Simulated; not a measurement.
# GaNH2 (singlet): wave-function methods side by side, cc-pVDZ

Aim: climb from Hartree-Fock through coupled cluster and multireference methods for GaNH2 (singlet) at one geometry and basis, and see what each rung misses.

The runs use an electronic-structure code, Gaussian basis; cc-pVDZ, core rule «outside noble gas», up to 15 orbitals frozen.

The runs, in order: UHF; CCSD(T) on RHF; CCSD(T) on UHF; BCCD(T) on RHF; CISD; CCSDT(Q) on RHF; CCSDT(Q) on UHF; CCSDTQ on RHF; CASSCF and MRCISD+Q, 10 electrons in 10 orbitals; CASSCF and NEVPT2, 10 electrons in 10 orbitals.

8 further runs of the same task are left out: 2 for a known fault of the program, 6 set aside as unsound or not needed.

**1. The system**

The geometry is a PBE0/def2-TZVP stationary point (not a proven minimum) of the parent state, kept for this charge and spin. No spin-orbit coupling is included. The filled d shell of Ga may be among the frozen orbitals whatever the setting's name suggests; the logs give the count.

4 atoms, charge 0, spin multiplicity 1.

Atoms are counted from 1 here; the program's logs count them from 0.

Bond lengths: N1–Ga2 1.923 Å, Ga2–H3 1.565 Å, Ga2–H4 1.565 Å. Angles: N1–Ga2–H3 117.6°, N1–Ga2–H4 117.6°, H3–Ga2–H4 124.7°.

In the tables R marks a restricted determinant and U an unrestricted one; 'valence' is the active space of 10 electrons in 10 orbitals; energies count from the table's Hartree-Fock row.

**2. UHF**

File in.yaml:

```yaml
crystal:
  periodic: [false, false, false]
  atoms:
    - {symbol: N, position_ang: [0.000000, 0.000000, 1.625834]}
    - {symbol: Ga, position_ang: [0.000000, 0.000000, -0.297041]}
    - {symbol: H, position_ang: [0.000000, 1.386306, -1.022870]}
    - {symbol: H, position_ang: [0.000000, -1.386306, -1.022870]}
basis:
  gaussian: {orbitals: cc-pVDZ}
magnetization: {spin_polarized: true, initial_magnetization: 0}
hamiltonian: {xc: hf}
output: {orbitals: {seedname: orbitals}}
```

On the command line:

```sh
> dft run in.yaml --threads 1 --pin off --events-out ev --progress --plain --max-ram 4096MiB --backend cpu
```

What it wrote:

```text
Functional definition: HF
  name "HF"
  cite "Fock, Z. Phys. 61, 126 (1930) doi:10.1007/BF01340294"
  parent pbe
  exchange = exact_x
  correlation = 0
544 factors; integrals over basis functions are off by at most 7.7e-4 eV
mean field evaluation 1: about -53840.1084 eV, gradient 1.3e1 eV
mean field evaluation 2: about -53840.1142 eV, gradient 1.3e1 eV
mean field evaluation 4: about -53842.0970 eV, gradient 2.0e0 eV
mean field evaluation 8: about -53842.1744 eV, gradient 1.1e-4 eV
mean field evaluation 16: about -53843.4810 eV, gradient 2.2e0 eV
mean field evaluation 32: about -53842.8052 eV, gradient 1.6e-2 eV
mean field evaluation 64: about -53843.7000 eV, gradient 1.3e-2 eV
mean field evaluation 96: about -53843.6965 eV, gradient 1.6e-1 eV
mean field evaluation 128: about -53843.6976 eV, gradient 1.7e-1 eV
mean field -53843.70645451 eV, -1978.7197156283 hartree, gradient 1.5e-6 eV, S^2 0.999674; 7 other end points of the search recorded, 0 dependent functions left out
reference -53843.70645451 eV, -1978.7197156283 hartree; 20, 20 occupied and 31, 31 virtual orbitals, 544 factors
Total energy: -53843.70645451 eV, -1978.7197156283 hartree
```

Wall time 2.8 s (1 thread of AMD EPYC 7R13, shared host).

From the report: ⟨S²⟩ of the determinant 1.000 (pure singlet: 0.00). The determinant is far from a pure spin state, so its energy mixes those of several spin states (harmless only where they are near-degenerate, as at dissociation).

The unrestricted solution breaks the spin symmetry, so the restricted determinant is unstable here.

**3. CCSD(T) on RHF**

Changes to in.yaml since step 2:

```diff
@@ -9,4 +9,4 @@
   gaussian: {orbitals: cc-pVDZ}
-magnetization: {spin_polarized: true, initial_magnetization: 0}
-hamiltonian: {xc: hf}
-output: {orbitals: {seedname: orbitals}}
+magnetization: {spin_polarized: false}
+correlation: {method: ccsd_t, electrons: outside_noble_gas}
+output: {forces: true}
```

Launched as before.

What it wrote, shortened:

```text
Functional definition: HF
  name "HF"
  cite "Fock, Z. Phys. 61, 126 (1930) doi:10.1007/BF01340294"
  parent pbe
[...]
544 factors; integrals over basis functions are off by at most 7.7e-4 eV
[...]
mean field -53842.17439170 eV, -1978.6634133582 hartree, gradient 2.9e-6 eV, S^2 0.000000; 7 other end points of the search recorded, 0 dependent functions left out; unrestricted orbitals would lower it
determinant -53842.17439170 eV, -1978.6634133582 hartree, with singles and doubles -53848.27712292 eV, -1978.8876845943 hartree
determinant -53841.46710261 eV, -1978.6374209638 hartree, with singles and doubles -53847.42559427 eV, -1978.8563914936 hartree
determinant -53838.82187663 eV, -1978.5402107021 hartree, with singles and doubles -53845.22848667 eV, -1978.7756492783 hartree
unrestricted determinant -53843.70645443 eV, -1978.7197156253 hartree, S^2 0.9997
15 core orbitals not correlated: weight in the atoms' cores, before any rotation towards them, 0.989 or more for the frozen orbitals, at most 0.015 for the correlated occupied ones
reference -53842.17439170 eV, -1978.6634133582 hartree; 5, 5 occupied and 31, 31 virtual orbitals, 544 factors
second order -4.96013360 eV of doubles, -0.00000000 eV of singles
cycle   1  -6.10630724 eV  change   -3.6e-3 eV  update   5.3e-3
[...]
cycle  16  -6.12165745 eV  change   -3.1e-8 eV  update   2.8e-7
perturbative correction -0.19837904 eV, -0.0072902952 hartree
[...]
Total energy: -53848.49442818 eV, -1978.8956704153 hartree
Atom 0 at     0.000000     0.000000     1.625834 Å, force     0.000000     0.000000    -0.769331 eV/Å
Atom 1 at     0.000000     0.000000    -0.297041 Å, force     0.000000    -0.000000     0.820763 eV/Å
Atom 2 at     0.000000     1.386306    -1.022870 Å, force    -0.000000     0.219266    -0.025716 eV/Å
Atom 3 at     0.000000    -1.386306    -1.022870 Å, force    -0.000000    -0.219266    -0.025716 eV/Å
Dipole moment:    -0.000000     0.000000    -0.305881 e Å
```

Wall time 2.9 s (1 thread of AMD EPYC 7R13, shared host).

From the report: correlation -6.3200 eV; T1 0.030; largest double amplitude 0.15.

**4. CCSD(T) on UHF**

Changes to in.yaml since step 3:

```diff
@@ -9,3 +9,3 @@
   gaussian: {orbitals: cc-pVDZ}
-magnetization: {spin_polarized: false}
+magnetization: {spin_polarized: true, initial_magnetization: 0}
 correlation: {method: ccsd_t, electrons: outside_noble_gas}
```

Same command.

What it wrote, shortened:

```text
Functional definition: HF
  name "HF"
  cite "Fock, Z. Phys. 61, 126 (1930) doi:10.1007/BF01340294"
  parent pbe
[...]
544 factors; integrals over basis functions are off by at most 7.7e-4 eV
[...]
mean field -53843.70645451 eV, -1978.7197156283 hartree, gradient 4.6e-9 eV, S^2 0.999674; 19 other end points of the search recorded, 0 dependent functions left out
determinant -53843.70645451 eV, -1978.7197156283 hartree, with singles and doubles -53849.18843629 eV, -1978.9211747426 hartree
determinant -53843.69727982 eV, -1978.7193784644 hartree, with singles and doubles -53849.16880940 eV, -1978.9204534680 hartree
determinant -53842.42312217 eV, -1978.6725540347 hartree, with singles and doubles -53848.04532461 eV, -1978.8791661633 hartree
determinant -53841.95507582 eV, -1978.6553536485 hartree, with singles and doubles -53847.43398598 eV, -1978.8566998829 hartree
[...]
reference -53843.70645451 eV, -1978.7197156283 hartree; 5, 5 occupied and 31, 31 virtual orbitals, 544 factors
second order -4.38792067 eV of doubles, -0.00000000 eV of singles
cycle   1  -5.55309217 eV  change    4.7e-7 eV  update   4.1e-6
[...]
cycle   9  -5.55307485 eV  change   -8.0e-9 eV  update   7.8e-9
perturbative correction -0.25637753 eV, -0.0094217004 hartree
WARN: the results are in doubt because among natural orbitals full CI differs from the method by +1.345 eV
[...]
Total energy: -53849.51590689 eV, -1978.9332090655 hartree
Atom 0 at     0.000000     0.000000     1.625834 Å, force    -0.000000     0.000000     0.645538 eV/Å
Atom 1 at     0.000000     0.000000    -0.297041 Å, force    -0.000000    -0.000000    -0.346957 eV/Å
Atom 2 at     0.000000     1.386306    -1.022870 Å, force    -0.000000     0.214206    -0.149291 eV/Å
Atom 3 at     0.000000    -1.386306    -1.022870 Å, force     0.000000    -0.214206    -0.149291 eV/Å
Dipole moment:    -0.000000     0.000000    -0.313659 e Å
In doubt: among natural orbitals full CI differs from the method by +1.345 eV
```

Run time: 21 s. Hardware: 1 thread of AMD EPYC 7R13, shared host.

From the report: ⟨S²⟩ of the determinant 1.000 (pure singlet: 0.00); correlation -5.8095 eV; T1 0.018; largest double amplitude 0.12. The determinant is far from a pure spin state, so its energy mixes those of several spin states (harmless only where they are near-degenerate, as at dissociation). Mind the lines of doubt at the end of the log.

**5. BCCD(T) on RHF**

Changes to in.yaml since step 4:

```diff
@@ -9,4 +9,3 @@
   gaussian: {orbitals: cc-pVDZ}
-magnetization: {spin_polarized: true, initial_magnetization: 0}
-correlation: {method: ccsd_t, electrons: outside_noble_gas}
-output: {forces: true}
+magnetization: {spin_polarized: false}
+correlation: {method: bccd_t, electrons: outside_noble_gas}
```

Launched as before.

What it wrote, shortened:

```text
Functional definition: HF
  name "HF"
  cite "Fock, Z. Phys. 61, 126 (1930) doi:10.1007/BF01340294"
  parent pbe
[...]
544 factors; integrals over basis functions are off by at most 7.7e-4 eV
[...]
mean field -53842.17439170 eV, -1978.6634133582 hartree, gradient 2.9e-6 eV, S^2 0.000000; 7 other end points of the search recorded, 0 dependent functions left out; unrestricted orbitals would lower it
determinant -53842.17439170 eV, -1978.6634133582 hartree, with singles and doubles -53848.27712292 eV, -1978.8876845943 hartree
determinant -53841.46710261 eV, -1978.6374209638 hartree, with singles and doubles -53847.42559427 eV, -1978.8563914936 hartree
determinant -53838.82187663 eV, -1978.5402107021 hartree, with singles and doubles -53845.22848667 eV, -1978.7756492783 hartree
unrestricted determinant -53843.70645443 eV, -1978.7197156253 hartree, S^2 0.9997
15 core orbitals not correlated: weight in the atoms' cores, before any rotation towards them, 0.989 or more for the frozen orbitals, at most 0.015 for the correlated occupied ones
reference -53842.17439170 eV, -1978.6634133582 hartree; 5, 5 occupied and 31, 31 virtual orbitals, 544 factors
second order -4.96013360 eV of doubles, -0.00000000 eV of singles
cycle   1  -6.08369544 eV  change    1.9e-2 eV  update   1.2e-2
[...]
cycle  12  -6.09826336 eV  change    1.8e-6 eV  update   1.2e-5
perturbative correction -0.22252017 eV, -0.0081774654 hartree
Total energy: -53848.49517522 eV, -1978.8956978685 hartree
```

Run time: 2.5 s. Hardware: 1 thread of AMD EPYC 7R13, shared host.

From the report: correlation -6.3208 eV; largest double amplitude 0.15.

**6. CISD**

Changes to in.yaml since step 5:

```diff
@@ -9,3 +9,2 @@
   gaussian: {orbitals: cc-pVDZ}
-magnetization: {spin_polarized: false}
-correlation: {method: bccd_t, electrons: outside_noble_gas}
+correlation: {active_space: {ras: {orbitals: [5, 0, 31], electrons: 10, max_holes: 2, max_particles: 2}, fixed_orbitals: true}}
```

Launched as before.

What it wrote:

```text
Functional definition: HF
  name "HF"
  cite "Fock, Z. Phys. 61, 126 (1930) doi:10.1007/BF01340294"
  parent pbe
  exchange = exact_x
  correlation = 0
544 factors; integrals over basis functions are off by at most 7.7e-4 eV
mean field evaluation 1: about -53840.1084 eV, gradient 1.9e1 eV
mean field evaluation 2: about -53840.1142 eV, gradient 1.9e1 eV
mean field evaluation 4: about -53842.0970 eV, gradient 2.8e0 eV
mean field evaluation 8: about -53842.1744 eV, gradient 1.2e-4 eV
mean field evaluation 16: about -53841.4671 eV, gradient 9.5e-5 eV
mean field evaluation 32: about -53842.1166 eV, gradient 1.2e0 eV
mean field -53842.17439170 eV, -1978.6634133582 hartree, gradient 2.9e-6 eV, S^2 0.000000; 6 other end points of the search recorded, 0 dependent functions left out
reference -53842.17439170 eV, -1978.6634133582 hartree; 20, 20 occupied and 31, 31 virtual orbitals, 544 factors
state -53847.75561254 eV, -1978.8685194410 hartree
Total energy: -53847.75561254 eV, -1978.8685194410 hartree
```

Run time: 1.3 s. Hardware: 1 thread of AMD EPYC 7R13, shared host.

From the report: 9,024 determinants.

**7. CCSDT(Q) on RHF**

Changes to in.yaml since step 6:

```diff
@@ -9,2 +9,3 @@
   gaussian: {orbitals: cc-pVDZ}
-correlation: {active_space: {ras: {orbitals: [5, 0, 31], electrons: 10, max_holes: 2, max_particles: 2}, fixed_orbitals: true}}
+magnetization: {spin_polarized: false}
+correlation: {method: ccsdt_q, electrons: outside_noble_gas}
```

Launched as before.

What it wrote, shortened:

```text
Functional definition: HF
  name "HF"
  cite "Fock, Z. Phys. 61, 126 (1930) doi:10.1007/BF01340294"
  parent pbe
[...]
994 factors; integrals over basis functions are off by at most 1.4e-7 eV
[...]
mean field -53842.17463084 eV, -1978.6634221465 hartree, gradient 2.4e-6 eV, S^2 0.000000; 7 other end points of the search recorded, 0 dependent functions left out; unrestricted orbitals would lower it
determinant -53842.17463084 eV, -1978.6634221465 hartree, with singles and doubles -53848.27737539 eV, -1978.8876938724 hartree
determinant -53841.46733336 eV, -1978.6374294438 hartree, with singles and doubles -53847.42583800 eV, -1978.8564004504 hartree
determinant -53838.82211360 eV, -1978.5402194104 hartree, with singles and doubles -53845.22874058 eV, -1978.7756586095 hartree
unrestricted determinant -53843.70669101 eV, -1978.7197243195 hartree, S^2 0.9997
15 core orbitals not correlated: weight in the atoms' cores, before any rotation towards them, 0.989 or more for the frozen orbitals, at most 0.015 for the correlated occupied ones
reference -53842.17463084 eV, -1978.6634221465 hartree; 5, 5 occupied and 31, 31 virtual orbitals, 994 factors
second order -4.96017263 eV of doubles, -0.00000000 eV of singles
cycle   1  -5.65544483 eV  change   -7.0e-1 eV  update   9.3e-2
[...]
cycle  37  -6.39035130 eV  change   -4.3e-7 eV  update   1.6e-7
perturbative correction -0.03170832 eV, -0.0011652594 hartree
Total energy: -53848.59669046 eV, -1978.8994284847 hartree
```

It took 8.5 s on 1 thread of AMD EPYC 7R13, shared host.

From the report: correlation -6.4221 eV; T1 0.034; largest double amplitude 0.29.

[end of part 1 of 2]
